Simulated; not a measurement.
**ZrNbCN: the effect of Hubbard term**

ZrNbCN:

```
CELL_PARAMETERS angstrom
1.61401 0.93185 5.30241
-1.61401 0.93185 5.30241
0.00000 -1.86370 5.30241
ATOMIC_POSITIONS crystal
Nb 0.25322 0.25322 0.25322
Zr 0.74765 0.74765 0.74765
N 0.50240 0.50240 0.50240
C 0.99672 0.99672 0.99672
```

The cell comes from a database or a generator and needn't be the stable form of this composition.

Alike in all runs:

```yaml
Program: an electronic-structure code
Task: band structure
Functional: PBEsol
Potentials_or_basis: built-in PAW
Cutoff: "420 eV (not typed: the program's choice for these potentials)"
k_mesh: 10 × 10 × 10
Occupations: fermi-dirac, width 0.05 eV
Spin: no spin polarisation
Path: "[[\"G\", \"L\", \"B1\"], [\"B\", \"Z\", \"G\", \"X\"], [\"Q\", \"F\", \"P1\", \"Z\"], [\"L\", \"P\"]]"
Points_for_each_segment_of_the_path: 14
Hubbard_projectors: ortho-atomic (the default)
Double_counting: fll (the default)
```

```tsv
Hubbard term	pressure (GPa)	largest force (eV/Å)
none	-10.8	0.13
Nb d U = 1 eV, Zr d U = 1 eV	-9.9	0.13
Nb d U = 2 eV, Zr d U = 2 eV	-9.0	0.15
Nb d U = 3 eV, Zr d U = 3 eV	-8.0	0.16
Nb d U = 4 eV, Zr d U = 4 eV	-6.9	0.18
Nb d U = 5 eV, Zr d U = 5 eV	-5.8	0.21
Nb d U = 6 eV, Zr d U = 6 eV	?	?
```

Task: What does the run with Hubbard term Nb d U = 6 eV, Zr d U = 6 eV give?

Result: Pressure -4.6 GPa; largest force 0.25 eV/Å.

Worked out: A straight line through the other rows of the pressure, of slope 1 GPa per eV, extrapolates to -4.9 GPa, against the run's -4.6. A parabola through the other rows of the largest force, of slope 0.0348 eV/Å per eV there, extrapolates to 0.24 eV/Å, against the run's 0.25.

Caveats: the PAW data sets come from PBE, with cores solved anew for the run's functional, which leaves a small shift of forces and pressure; U without spin polarisation on a metal has little footing (some runs).

Wall-clock times with 4 atoms in the input: PBEsol band structure, 13 s; PBEsol+U band structure (6 runs), 14 to 17 s each. They ran on 2 threads of Arm Neoverse V2. Launch command: `dft run input.yaml --threads 2 --pin off --max-ram 5632MiB --backend cpu --events-out ev --progress --plain --runs-dir out`. Each time covers all that its run computed. The hosts were shared, and the program was a development build.
